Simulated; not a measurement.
**CH6AlFGeO: single points with varied inputs**

Aim: run CH6AlFGeO under a spread of inputs, and see what each costs and gives.

The runs use an electronic-structure code, Gaussian basis; the settings change from run to run.

## 1. The geometry

The structure was relaxed beforehand with PBE0-D4 in a triple-zeta def2 set.

SMILES `C[O][GeH]([F])[AlH2]`, 11 atoms, charge 0, spin multiplicity 1.

Atoms are counted from 1 here; the program's logs count them from 0.

Bond lengths: C1–O2 1.411 Å, C1–H6 1.098 Å, C1–H7 1.093 Å, C1–H8 1.095 Å, O2–Ge3 1.777 Å, Ge3–F4 1.757 Å, Ge3–Al5 2.498 Å, Ge3–H9 1.550 Å, Al5–H10 1.584 Å, Al5–H11 1.581 Å. Angles: O2–C1–H6 111.9°, O2–C1–H7 108.1°, O2–C1–H8 111.4°, H6–C1–H7 108.3°, H6–C1–H8 108.4°, H7–C1–H8 108.6°, C1–O2–Ge3 120.1°, O2–Ge3–F4 106.3°, O2–Ge3–Al5 103.0°, O2–Ge3–H9 107.7°, F4–Ge3–Al5 110.4°, F4–Ge3–H9 102.4°, Al5–Ge3–H9 125.8°, Ge3–Al5–H10 119.0°, Ge3–Al5–H11 118.9°, H10–Al5–H11 122.1°.

Geometry (Å):

| atom | x (Å) | y (Å) | z (Å) |
| --- | --- | --- | --- |
| C1 | -0.67306 | 0.72534 | 1.85540 |
| O2 | 0.22837 | 0.33497 | 0.84208 |
| Ge3 | -0.38624 | -0.22886 | -0.72661 |
| F4 | -1.26481 | -1.71629 | -0.40470 |
| Al5 | 1.70150 | -0.71177 | -2.00969 |
| H6 | -1.41872 | 1.44148 | 1.48628 |
| H7 | -0.10140 | 1.20610 | 2.65266 |
| H8 | -1.20013 | -0.13752 | 2.27589 |
| H9 | -1.51723 | 0.73686 | -1.16336 |
| H10 | 2.26105 | 0.38538 | -3.00597 |
| H11 | 2.43587 | -2.09279 | -1.78137 |

## 2. RPA/def2-mTZVPP

The input, in.yaml:

```yaml
crystal:
  periodic: [false, false, false]
  atoms:
    - {symbol: C, position_ang: [-0.673062, 0.725336, 1.855398]}
    - {symbol: O, position_ang: [0.228372, 0.334970, 0.842078]}
    - {symbol: Ge, position_ang: [-0.386237, -0.228860, -0.726611]}
    - {symbol: F, position_ang: [-1.264808, -1.716288, -0.404696]}
    - {symbol: Al, position_ang: [1.701502, -0.711769, -2.009694]}
    - {symbol: H, position_ang: [-1.418719, 1.441485, 1.486275]}
    - {symbol: H, position_ang: [-0.101403, 1.206103, 2.652664]}
    - {symbol: H, position_ang: [-1.200127, -0.137523, 2.275891]}
    - {symbol: H, position_ang: [-1.517235, 0.736862, -1.163362]}
    - {symbol: H, position_ang: [2.261045, 0.385380, -3.005974]}
    - {symbol: H, position_ang: [2.435872, -2.092794, -1.781367]}
basis:
  gaussian: {orbitals: def2-mTZVPP}
hamiltonian: {xc: {name: PBE0}}
correlation: {method: rpa}
```

Run with:

```sh
$ dft run in.yaml --threads 4 --pin off --events-out ev --progress --plain --max-ram 10444MiB
```

The program printed:

```text
Functional definition: PBE0
  name "PBE0"
  cite "Adamo & Barone, J. Chem. Phys. 110, 6158 (1999) doi:10.1063/1.478522"
  cite "Perdew, Burke & Ernzerhof, Phys. Rev. Lett. 77, 3865 (1996) doi:10.1103/PhysRevLett.77.3865"
  parent pbe
  parameter a = 0.25
  parameter kappa = 0.804
  parameter beta = 0.06672455060314922
  exchange = (1 - a)*pbe_x(kappa = kappa, mu = beta*pi^2/3) + a*exact_x
  correlation = pbe_c(beta = beta)
1424 factors; integrals over basis functions are off by at most 9.5e-4 eV
mean field evaluation 1: about -68993.8471 eV, gradient 6.3e1 eV
mean field evaluation 2: about -68993.9724 eV, gradient 6.3e1 eV
mean field evaluation 4: about -68999.6506 eV, gradient 2.3e1 eV
mean field evaluation 8: about -69000.6435 eV, gradient 1.0e0 eV
mean field evaluation 16: about -69000.6496 eV, gradient 7.2e-4 eV
mean field -69000.64957690 eV, -2535.7271016310 hartree, gradient 4.6e-6 eV, S^2 0.000000; 0 other end points of the search recorded, 0 dependent functions left out
17 core orbitals not correlated: weight in the atoms' cores, before any rotation towards them, 1.000 or more for the frozen orbitals, at most 0.000 for the correlated occupied ones
reference -68927.28005098 eV, -2533.0308212850 hartree; 20, 20 occupied and 118, 118 virtual orbitals, 1424 factors
Total energy: -68960.59961521 eV, -2534.2552926859 hartree
```

Wall time 2.5 s (4 threads of Intel Xeon 6975P-C, shared host); peak memory 0.43 GiB.

## 3. MP2/cc-pVTZ-DK

This run has relativity set to scalar.

in.yaml: that of step 2 with these lines changed.

```diff
@@ -15,4 +15,5 @@
 basis:
-  gaussian: {orbitals: def2-mTZVPP}
-hamiltonian: {xc: {name: PBE0}}
-correlation: {method: rpa}
+  gaussian: {orbitals: cc-pVTZ-DK}
+hamiltonian: {xc: {name: HF}, pseudopotentials: {relativity: scalar}}
+correlation: {method: mp2}
+output: {forces: true}
```

The command is unchanged.

The program printed, shortened:

```text
Functional definition: HF
  name "HF"
  cite "Fock, Z. Phys. 61, 126 (1930) doi:10.1007/BF01340294"
  parent pbe
[...]
1500 factors; integrals over basis functions are off by at most 8.6e-4 eV
[...]
mean field -69536.07637624 eV, -2555.4036735814 hartree, gradient 3.2e-6 eV, S^2 0.000000; 0 other end points of the search recorded, 0 dependent functions left out
17 core orbitals not correlated: weight in the atoms' cores, before any rotation towards them, 1.000 or more for the frozen orbitals, at most 0.000 for the correlated occupied ones
reference -69536.07637624 eV, -2555.4036735814 hartree; 20, 20 occupied and 214, 214 virtual orbitals, 1500 factors
second order -25.68754135 eV of doubles, -0.00000000 eV of singles
[...]
Total energy: -69561.76391759 eV, -2556.3476733143 hartree
Relativity: scalar
Atom 0 at    -0.673062     0.725336     1.855398 Å, force    -0.344251     0.120761     0.330944 eV/Å
Atom 1 at     0.228372     0.334970     0.842078 Å, force     0.233122    -0.131284    -0.415900 eV/Å
Atom 2 at    -0.386237    -0.228860    -0.726611 Å, force    -0.274422     0.130652     0.057288 eV/Å
Atom 3 at    -1.264808    -1.716288    -0.404696 Å, force     0.088376     0.168967    -0.039561 eV/Å
Atom 4 at     1.701502    -0.711769    -2.009694 Å, force    -0.014887     0.012902     0.009740 eV/Å
Atom 5 at    -1.418719     1.441485     1.486275 Å, force     0.098678    -0.101203     0.038221 eV/Å
Atom 6 at    -0.101403     1.206103     2.652664 Å, force    -0.079978    -0.071963    -0.119637 eV/Å
Atom 7 at    -1.200127    -0.137523     2.275891 Å, force     0.066062     0.118632    -0.058820 eV/Å
Atom 8 at    -1.517235     0.736862    -1.163362 Å, force     0.326644    -0.269303     0.136384 eV/Å
Atom 9 at     2.261045     0.385380    -3.005974 Å, force    -0.042241    -0.079563     0.074725 eV/Å
Atom 10 at     2.435872    -2.092794    -1.781367 Å, force    -0.057102     0.101402    -0.013384 eV/Å
Dipole moment:     0.162941     0.297140    -0.213431 e Å
```

Run time: 7 s. Hardware: 4 threads of Intel Xeon 6975P-C, shared host; peak memory 0.78 GiB.

Largest force 0.495 eV/Å, dipole 1.92 D.

## 4. revPBE0/ANO-RCC-VTZP

Set apart from the defaults: atoms shaken by 0.03 Å, D3(BJ) dispersion.

The input, in.yaml:

```yaml
crystal:
  periodic: [false, false, false]
  atoms:
    - {symbol: C, position_ang: [-0.713044, 0.694531, 1.864916]}
    - {symbol: O, position_ang: [0.271688, 0.318177, 0.895490]}
    - {symbol: Ge, position_ang: [-0.429301, -0.248571, -0.694423]}
    - {symbol: F, position_ang: [-1.274513, -1.716028, -0.403560]}
    - {symbol: Al, position_ang: [1.721499, -0.689024, -2.028149]}
    - {symbol: H, position_ang: [-1.383713, 1.450375, 1.457365]}
    - {symbol: H, position_ang: [-0.090997, 1.197446, 2.660893]}
    - {symbol: H, position_ang: [-1.208209, -0.158379, 2.307634]}
    - {symbol: H, position_ang: [-1.502925, 0.735747, -1.142968]}
    - {symbol: H, position_ang: [2.269579, 0.341337, -3.007275]}
    - {symbol: H, position_ang: [2.451437, -2.094279, -1.763491]}
basis:
  gaussian: {orbitals: ANO-RCC-VTZP}
hamiltonian: {xc: {name: revPBE0}, dispersion: d3bj}
output: {forces: true}
```

Launched as before.

The program printed, shortened:

```text
Functional definition: revPBE0
  name "revPBE0"
  cite "Zhang & Yang, Phys. Rev. Lett. 80, 890 (1998) doi:10.1103/PhysRevLett.80.890"
  cite "Adamo & Barone, J. Chem. Phys. 110, 6158 (1999) doi:10.1063/1.478522"
  cite "Perdew, Burke & Ernzerhof, Phys. Rev. Lett. 77, 3865 (1996) doi:10.1103/PhysRevLett.77.3865"
[...]
1925 factors; their error is unknown
[...]
mean field -69619.49890999 eV, -2558.4693951508 hartree, gradient 2.2e-5 eV, S^2 0.000000; 0 other end points of the search recorded, 0 dependent functions left out
[...]
reference -69619.49899607 eV, -2558.4693983143 hartree; 37, 37 occupied and 214, 214 virtual orbitals, 1925 factors
Total energy: -69619.91621969 eV, -2558.4847309996 hartree
Relativity: scalar
Atom 0 at    -0.713044     0.694531     1.864916 Å, force     2.137685     1.055266     0.696741 eV/Å
Atom 1 at     0.271688     0.318177     0.895490 Å, force    -1.064535    -0.464480    -0.784494 eV/Å
Atom 2 at    -0.429301    -0.248571    -0.694423 Å, force     1.937813     0.866562    -0.102068 eV/Å
Atom 3 at    -1.274513    -1.716028    -0.403560 Å, force    -0.616742    -0.876480     0.279168 eV/Å
Atom 4 at     1.721499    -0.689024    -2.028149 Å, force    -0.636382    -0.889800     0.909917 eV/Å
Atom 5 at    -1.383713     1.450375     1.457365 Å, force    -0.388553    -0.125904     0.042051 eV/Å
Atom 6 at    -0.090997     1.197446     2.660893 Å, force    -0.895223    -0.419034    -0.449766 eV/Å
Atom 7 at    -1.208209    -0.158379     2.307634 Å, force    -0.376110    -0.227155    -0.049546 eV/Å
Atom 8 at    -1.502925     0.735747    -1.142968 Å, force    -0.295870     0.166036     0.086453 eV/Å
Atom 9 at     2.269579     0.341337    -3.007275 Å, force     0.305587     0.646965    -0.568961 eV/Å
Atom 10 at     2.451437    -2.094279    -1.763491 Å, force    -0.107669     0.268024    -0.059496 eV/Å
Dipole moment:     0.094192     0.322205    -0.261638 e Å
```

It took 7.5 s on 4 threads of Intel Xeon 6975P-C, shared host; peak memory 1.2 GiB.

Largest force 2.484 eV/Å, dipole 2.04 D.

## 5. PBEsol/x2c-TZVPPall

Options: a point charge of -1.00 e beside it.

The input, in.yaml:

```yaml
crystal:
  periodic: [false, false, false]
  atoms:
    - {symbol: C, position_ang: [-0.673062, 0.725336, 1.855398]}
    - {symbol: O, position_ang: [0.228372, 0.334970, 0.842078]}
    - {symbol: Ge, position_ang: [-0.386237, -0.228860, -0.726611]}
    - {symbol: F, position_ang: [-1.264808, -1.716288, -0.404696]}
    - {symbol: Al, position_ang: [1.701502, -0.711769, -2.009694]}
    - {symbol: H, position_ang: [-1.418719, 1.441485, 1.486275]}
    - {symbol: H, position_ang: [-0.101403, 1.206103, 2.652664]}
    - {symbol: H, position_ang: [-1.200127, -0.137523, 2.275891]}
    - {symbol: H, position_ang: [-1.517235, 0.736862, -1.163362]}
    - {symbol: H, position_ang: [2.261045, 0.385380, -3.005974]}
    - {symbol: H, position_ang: [2.435872, -2.092794, -1.781367]}
basis:
  gaussian: {orbitals: x2c-TZVPPall, point_charges: [{charge: -1.00, position_ang: [6.496, 0.902, -0.722]}]}
hamiltonian: {xc: {name: PBEsol}}
output: {forces: true}
```

Launched as before.

The program printed, shortened:

```text
Functional definition: PBEsol
  name "PBEsol"
  cite "Perdew et al., Phys. Rev. Lett. 100, 136406 (2008) doi:10.1103/PhysRevLett.100.136406"
  cite "Perdew, Burke & Ernzerhof, Phys. Rev. Lett. 77, 3865 (1996) doi:10.1103/PhysRevLett.77.3865"
  parent pbesol
[...]
1488 factors; their error is unknown
[...]
mean field -69533.34089437 eV, -2555.3031464769 hartree, gradient 1.8e-5 eV, S^2 0.000000; 0 other end points of the search recorded, 0 dependent functions left out
[...]
reference -69533.34094820 eV, -2555.3031484550 hartree; 37, 37 occupied and 230, 230 virtual orbitals, 1488 factors
Total energy: -69533.34094820 eV, -2555.3031484550 hartree
Relativity: scalar
Atom 0 at    -0.673062     0.725336     1.855398 Å, force     0.138820    -0.086451    -0.250855 eV/Å
Atom 1 at     0.228372     0.334970     0.842078 Å, force     0.146138     0.061402     0.240187 eV/Å
Atom 2 at    -0.386237    -0.228860    -0.726611 Å, force     0.511286     0.227068    -0.477519 eV/Å
Atom 3 at    -1.264808    -1.716288    -0.404696 Å, force    -0.378932    -0.445662     0.128483 eV/Å
Atom 4 at     1.701502    -0.711769    -2.009694 Å, force     0.371454     0.183627     0.193166 eV/Å
Atom 5 at    -1.418719     1.441485     1.486275 Å, force    -0.260007     0.234911    -0.107041 eV/Å
Atom 6 at    -0.101403     1.206103     2.652664 Å, force     0.188104     0.148145     0.239989 eV/Å
Atom 7 at    -1.200127    -0.137523     2.275891 Å, force    -0.187181    -0.266864     0.155098 eV/Å
Atom 8 at    -1.517235     0.736862    -1.163362 Å, force    -0.203100     0.095558     0.043513 eV/Å
Atom 9 at     2.261045     0.385380    -3.005974 Å, force    -0.139737     0.062937    -0.143006 eV/Å
Atom 10 at     2.435872    -2.092794    -1.781367 Å, force    -0.094612    -0.190214    -0.002621 eV/Å
Dipole moment:     0.448311     0.309844    -0.233839 e Å
```

It took 1.9 s on 4 threads of Intel Xeon 6975P-C, shared host; peak memory 0.4 GiB.

Largest force 0.736 eV/Å, dipole 2.85 D.

## 6. RPBE/def2-TZVP

This run has charge +1, multiplicity 2, a point charge of -1.00 e beside it, D4 dispersion, high accuracy.

in.yaml: that of step 5 with these lines changed.

```diff
@@ -15,4 +15,7 @@
 basis:
-  gaussian: {orbitals: x2c-TZVPPall, point_charges: [{charge: -1.00, position_ang: [6.496, 0.902, -0.722]}]}
-hamiltonian: {xc: {name: PBEsol}}
+  gaussian: {orbitals: def2-TZVP, point_charges: [{charge: -1.00, position_ang: [6.680, 0.353, -0.150]}]}
+total_charge: 1
+magnetization: {spin_polarized: true, initial_magnetization: 1}
+hamiltonian: {xc: {name: RPBE}, dispersion: d4}
+accuracy: high
 output: {forces: true}
```

Launched as before.

The program printed, shortened:

```text
Functional definition: RPBE
  name "RPBE"
  cite "Hammer, Hansen & Nørskov, Phys. Rev. B 59, 7413 (1999) doi:10.1103/PhysRevB.59.7413"
  cite "Perdew, Burke & Ernzerhof, Phys. Rev. Lett. 77, 3865 (1996) doi:10.1103/PhysRevLett.77.3865"
[...]
3837 factors; integrals over basis functions are off by at most 1.3e-8 eV
[...]
mean field -69006.77252389 eV, -2535.9521157824 hartree, gradient 2.3e-8 eV, S^2 0.752691; 7 other end points of the search recorded, 0 dependent functions left out
[...]
reference -69006.77252872 eV, -2535.9521159601 hartree; 37, 36 occupied and 177, 178 virtual orbitals, 3837 factors
Total energy: -69007.39307698 eV, -2535.9749206880 hartree
Atom 0 at    -0.673062     0.725336     1.855398 Å, force    -0.277905     0.063939     0.762021 eV/Å
Atom 1 at     0.228372     0.334970     0.842078 Å, force     0.752152     0.765832    -0.061975 eV/Å
Atom 2 at    -0.386237    -0.228860    -0.726611 Å, force    -1.098759    -0.406276     0.049554 eV/Å
Atom 3 at    -1.264808    -1.716288    -0.404696 Å, force    -0.038951    -0.102469    -0.036033 eV/Å
Atom 4 at     1.701502    -0.711769    -2.009694 Å, force     1.879067    -0.447984    -0.581294 eV/Å
Atom 5 at    -1.418719     1.441485     1.486275 Å, force    -0.173487     0.012591    -0.230058 eV/Å
Atom 6 at    -0.101403     1.206103     2.652664 Å, force     0.271010    -0.059466     0.155890 eV/Å
Atom 7 at    -1.200127    -0.137523     2.275891 Å, force    -0.205850    -0.282315     0.194786 eV/Å
Atom 8 at    -1.517235     0.736862    -1.163362 Å, force     0.019778     0.314984    -0.352197 eV/Å
Atom 9 at     2.261045     0.385380    -3.005974 Å, force    -0.397569     0.449333    -0.064205 eV/Å
Atom 10 at     2.435872    -2.092794    -1.781367 Å, force    -0.339678    -0.261149     0.255615 eV/Å
Dipole moment:     0.679612     0.443309    -0.365217 e Å
```

Wall time 16 s (4 threads of Intel Xeon 6975P-C, shared host); peak memory 1.3 GiB.

Largest force 2.017 eV/Å, ⟨S²⟩ 0.753.

(Part 1 of 2 ends here.)
